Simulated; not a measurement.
# BeSe+ (quartet): correlated methods under varied settings at distance Se1–Be2 = 3.306 Å

What do other methods and options give for BeSe+ (quartet) at this geometry, and how long do they take?

Computed with an electronic-structure code, Gaussian basis. Level: the settings change from run to run.

40 further runs of the same task are left out: 18 for a known fault of the program, 17 that didn't finish, 5 set aside as unsound or not needed. Runs told in other sessions of the task aren't counted.

### 1 The geometry

The geometry derives from a PBE0/def2-TZVP stationary point (not a proven minimum). One bond is set to the value named and the two fragments are kept rigid. No spin-orbit coupling is included. The filled d shell of Se may be among the frozen orbitals whatever the setting's name suggests.

2 atoms, charge 1, spin multiplicity 4.

Atoms are counted from 1 here; the program's logs count them from 0.

No contacts short enough for the rule that draws bonds.

### 2 CCSDT on UHF/pcseg-2

The input, in.yaml:

```yaml
crystal:
  periodic: [false, false, false]
  atoms:
    - {symbol: Se, position_ang: [0.000000, 0.000000, 0.000000]}
    - {symbol: Be, position_ang: [0.000000, 0.000000, 3.306000]}
basis:
  gaussian: {orbitals: pcseg-2}
total_charge: 1
magnetization: {spin_polarized: true, initial_magnetization: 3}
correlation: {method: ccsdt, electrons: outside_noble_gas}
scf: {omitted_lower_state_checks: [cluster_reference]}
```

On the command line:

```
$ dft run in.yaml --threads 1 --pin off --events-out ev --progress --plain --max-ram 2393MiB
```

Output, shortened:

```text
Functional definition: HF
  name "HF"
  cite "Fock, Z. Phys. 61, 126 (1930) doi:10.1007/BF01340294"
  parent pbe
[...]
717 factors; integrals over basis functions are off by at most 2.1e-7 eV
[...]
mean field -65692.39828997 eV, -2414.1511092495 hartree, gradient 6.9e-6 eV, S^2 3.792818; 7 other end points of the search recorded, 0 dependent functions left out
15 core orbitals not correlated: weight in the atoms' cores, before any rotation towards them, 1.000 or more for the frozen orbitals, at most 0.000 for the correlated occupied ones
reference -65692.39828997 eV, -2414.1511092495 hartree; 5, 2 occupied and 38, 41 virtual orbitals, 717 factors
second order -2.81004330 eV of doubles, -0.00000000 eV of singles
cycle   1  -3.22263815 eV  change   -4.1e-1 eV  update   6.1e-2
[...]
cycle  21  -3.54072055 eV  change   -1.9e-7 eV  update   2.7e-7
Total energy: -65695.93901052 eV, -2414.2812283296 hartree
Checks for a lower state left out: cluster_reference
```

It took 7 s on 1 thread of AMD EPYC 7B13, shared host.

From the report: ⟨S²⟩ of the determinant 3.793 (pure quartet: 3.75); correlation -3.5407 eV; T1 0.031; largest double amplitude 0.07.

### 3 CASCI(7,6)/6-31G

The input, in.yaml:

```yaml
crystal:
  periodic: [false, false, false]
  atoms:
    - {symbol: Se, position_ang: [0.000000, 0.000000, 0.000000]}
    - {symbol: Be, position_ang: [0.000000, 0.000000, 3.306000]}
basis:
  gaussian: {orbitals: 6-31G}
total_charge: 1
magnetization: {spin_polarized: false, initial_magnetization: 3}
correlation: {active_space: {window: {electrons: 7, orbitals: 6}, fixed_orbitals: true, states: [{multiplicity: 4, weights: [1, 1]}]}}
output: {forces: true}
```

Same command.

Output, shortened:

```text
Functional definition: HF
  name "HF"
  cite "Fock, Z. Phys. 61, 126 (1930) doi:10.1007/BF01340294"
  parent pbe
[...]
608 factors; integrals over basis functions are off by at most 1.7e-7 eV
[...]
mean field -65682.32420099 eV, -2413.7808933081 hartree, gradient 7.1e-7 eV, S^2 3.750000; 9 other end points of the search recorded, 0 dependent functions left out
reference -65682.32420099 eV, -2413.7808933081 hartree; 20, 17 occupied and 18, 21 virtual orbitals, 608 factors
state -65682.37291532 eV, -2413.7826835266 hartree
state -65681.38272403 eV, -2413.7462946680 hartree
[...]
WARN: the results are in doubt because the space or a class takes a part of the degenerate orbitals at -4.1052 eV
Total energy: -65681.87781968 eV, -2413.7644890973 hartree
Atom 0 at     0.000000     0.000000     0.000000 Å, force     0.000000     0.000000     0.303448 eV/Å
Atom 1 at     0.000000     0.000000     3.306000 Å, force    -0.000000    -0.000000    -0.303448 eV/Å
Dipole moment:    -0.000000    -0.000000     2.350137 e Å
In doubt: the space or a class takes a part of the degenerate orbitals at -4.1052 eV
```

Run time: 1.3 s. Hardware: 1 thread of AMD EPYC 7B13, shared host.

From the report: 28 determinants; active occupations (of the averaged states) 2.00, 1.50, 1.50, 1.00, 1.00, 0.01. The program marks this result as in doubt; its last lines say why.

### 4 MRCISD+Q(relaxed)(3,5)/cc-pVDZ

The input, in.yaml:

```yaml
crystal:
  periodic: [false, false, false]
  atoms:
    - {symbol: Se, position_ang: [0.000000, 0.000000, 0.000000]}
    - {symbol: Be, position_ang: [0.000000, 0.000000, 3.306000]}
basis:
  gaussian: {orbitals: cc-pVDZ}
total_charge: 1
magnetization: {spin_polarized: false, initial_magnetization: 3}
hamiltonian: {pseudopotentials: {relativity: none}}
correlation: {method: fic_mrcisd_q_relaxed, electrons: outside_noble_gas, active_space: {window: {electrons: 3, orbitals: 5}}}
```

The command is unchanged.

Output, shortened:

```text
Functional definition: HF
  name "HF"
  cite "Fock, Z. Phys. 61, 126 (1930) doi:10.1007/BF01340294"
  parent pbe
[...]
456 factors; integrals over basis functions are off by at most 6.9e-4 eV
[...]
mean field -65691.00989461 eV, -2414.1000866610 hartree, gradient 2.3e-6 eV, S^2 3.750000; 9 other end points of the search recorded, 0 dependent functions left out
reference -65691.00989461 eV, -2414.1000866610 hartree; 20, 17 occupied and 21, 24 virtual orbitals, 456 factors
state -65691.12535178 eV, -2414.1043296339 hartree
contracted CI cycle   1: correlation 0.00000000 eV, 0.0000000000 hartree, residual 1.08e1 eV
contracted CI cycle   2: correlation -2.47187012 eV, -0.0908395513 hartree, residual 1.72e0 eV
contracted CI cycle   3: correlation -2.56459850 eV, -0.0942472565 hartree, residual 6.76e-1 eV
contracted CI cycle   4: correlation -2.58939488 eV, -0.0951585066 hartree, residual 4.40e-1 eV
contracted CI cycle   5: correlation -2.59783530 eV, -0.0954686864 hartree, residual 2.30e-1 eV
contracted CI cycle   6: correlation -2.59940855 eV, -0.0955265024 hartree, residual 7.35e-2 eV
contracted CI cycle   7: correlation -2.59962154 eV, -0.0955343295 hartree, residual 3.43e-2 eV
contracted CI cycle   8: correlation -2.59965664 eV, -0.0955356195 hartree, residual 1.37e-2 eV
contracted CI cycle   9: correlation -2.59966175 eV, -0.0955358071 hartree, residual 4.04e-3 eV
contracted CI cycle  10: correlation -2.59966227 eV, -0.0955358263 hartree, residual 1.45e-3 eV
contracted CI cycle  11: correlation -2.59966233 eV, -0.0955358285 hartree, residual 5.24e-4 eV
state -65691.12535178 eV, -2414.1043296339 hartree; corrected -65693.96310042 eV, -2414.2086149728 hartree
Total energy: -65693.96310042 eV, -2414.2086149728 hartree
```

Wall time 3.6 s (1 thread of AMD EPYC 7B13, shared host).

From the report: 3 determinants; active occupations 1.00, 1.00, 1.00, 0.00, 0.00.

### 5 BCCD on UHF/x2c-TZVPPall

The input, in.yaml:

```yaml
crystal:
  periodic: [false, false, false]
  atoms:
    - {symbol: Se, position_ang: [0.000000, 0.000000, 0.000000]}
    - {symbol: Be, position_ang: [0.000000, 0.000000, 3.306000]}
basis:
  gaussian: {orbitals: x2c-TZVPPall}
total_charge: 1
magnetization: {spin_polarized: true, initial_magnetization: 3}
correlation: {method: bccd, electrons: outside_noble_gas}
accuracy: high
output: {forces: true}
```

Same command.

Output, shortened:

```text
Functional definition: HF
  name "HF"
  cite "Fock, Z. Phys. 61, 126 (1930) doi:10.1007/BF01340294"
  parent pbe
[...]
855 factors; integrals over basis functions are off by at most 4.2e-9 eV
[...]
mean field -66460.94766361 eV, -2442.3947777892 hartree, gradient 6.7e-8 eV, S^2 3.804689; 7 other end points of the search recorded, 0 dependent functions left out
determinant -66460.94766361 eV, -2442.3947777892 hartree, with singles and doubles -66464.38891611 eV, -2442.5212414861 hartree
determinant -66460.07170703 eV, -2442.3625869788 hartree, with singles and doubles -66463.37185726 eV, -2442.4838652628 hartree
15 core orbitals not correlated: weight in the atoms' cores, before any rotation towards them, 1.000 or more for the frozen orbitals, at most 0.000 for the correlated occupied ones
reference -66460.94766361 eV, -2442.3947777892 hartree; 5, 2 occupied and 47, 50 virtual orbitals, 855 factors
second order -2.84685935 eV of doubles, -0.00000000 eV of singles
cycle   1  -3.42708352 eV  change   -1.6e-1 eV  update   1.9e-2
[...]
cycle  26  -3.44036839 eV  change   2.0e-10 eV  update  3.1e-10
[...]
Total energy: -66464.38803199 eV, -2442.5212089955 hartree
Relativity: scalar
Atom 0 at     0.000000     0.000000     0.000000 Å, force     0.000000    -0.000000     0.923730 eV/Å
Atom 1 at     0.000000     0.000000     3.306000 Å, force    -0.000000     0.000000    -0.923730 eV/Å
Dipole moment:     0.000000    -0.000000     1.615204 e Å
```

Run time: 15 s. Hardware: 1 thread of AMD EPYC 7B13, shared host; peak memory 0.43 GiB.

From the report: ⟨S²⟩ of the determinant 3.805 (pure quartet: 3.75); correlation -3.4404 eV; largest double amplitude 0.06.

### 6 All runs side by side

 † marks a result that the program doubts.

| level | correlated | functions | energy (eV) | time |
| --- | --- | --- | --- | --- |
| CCSDT on UHF/pcseg-2 | outside noble gas | 58 | -65695.9390 | 7 s |
| CASCI(7,6)/6-31G (mean of several states) † |  | 38 | -65681.8778 | 1.3 s |
| MRCISD+Q(relaxed)(3,5)/cc-pVDZ | outside noble gas | 41 | -65693.9631 | 3.6 s |
| BCCD on UHF/x2c-TZVPPall | outside noble gas | 67 | -66464.3880 | 15 s |

### 7 Results

```
quantity                                               value
    runs                                                   4
quickest  CASCI(7,6)/6-31G (mean of several states) †, 1.3 s
 slowest                      BCCD on UHF/x2c-TZVPPall, 15 s
```

What this shows: Total energies in different bases, with other cores or another treatment of relativity can't be set against each other. «valence» and «outside noble gas» are the program's key words; the logs give how many orbitals each freezes, and for Ga to Kr the 3d shell needn't follow the word's plain sense. BCCD on UHF/x2c-TZVPPall took 11 times as long as CASCI(7,6)/6-31G (mean of several states) †; the jobs differ in more than the method.
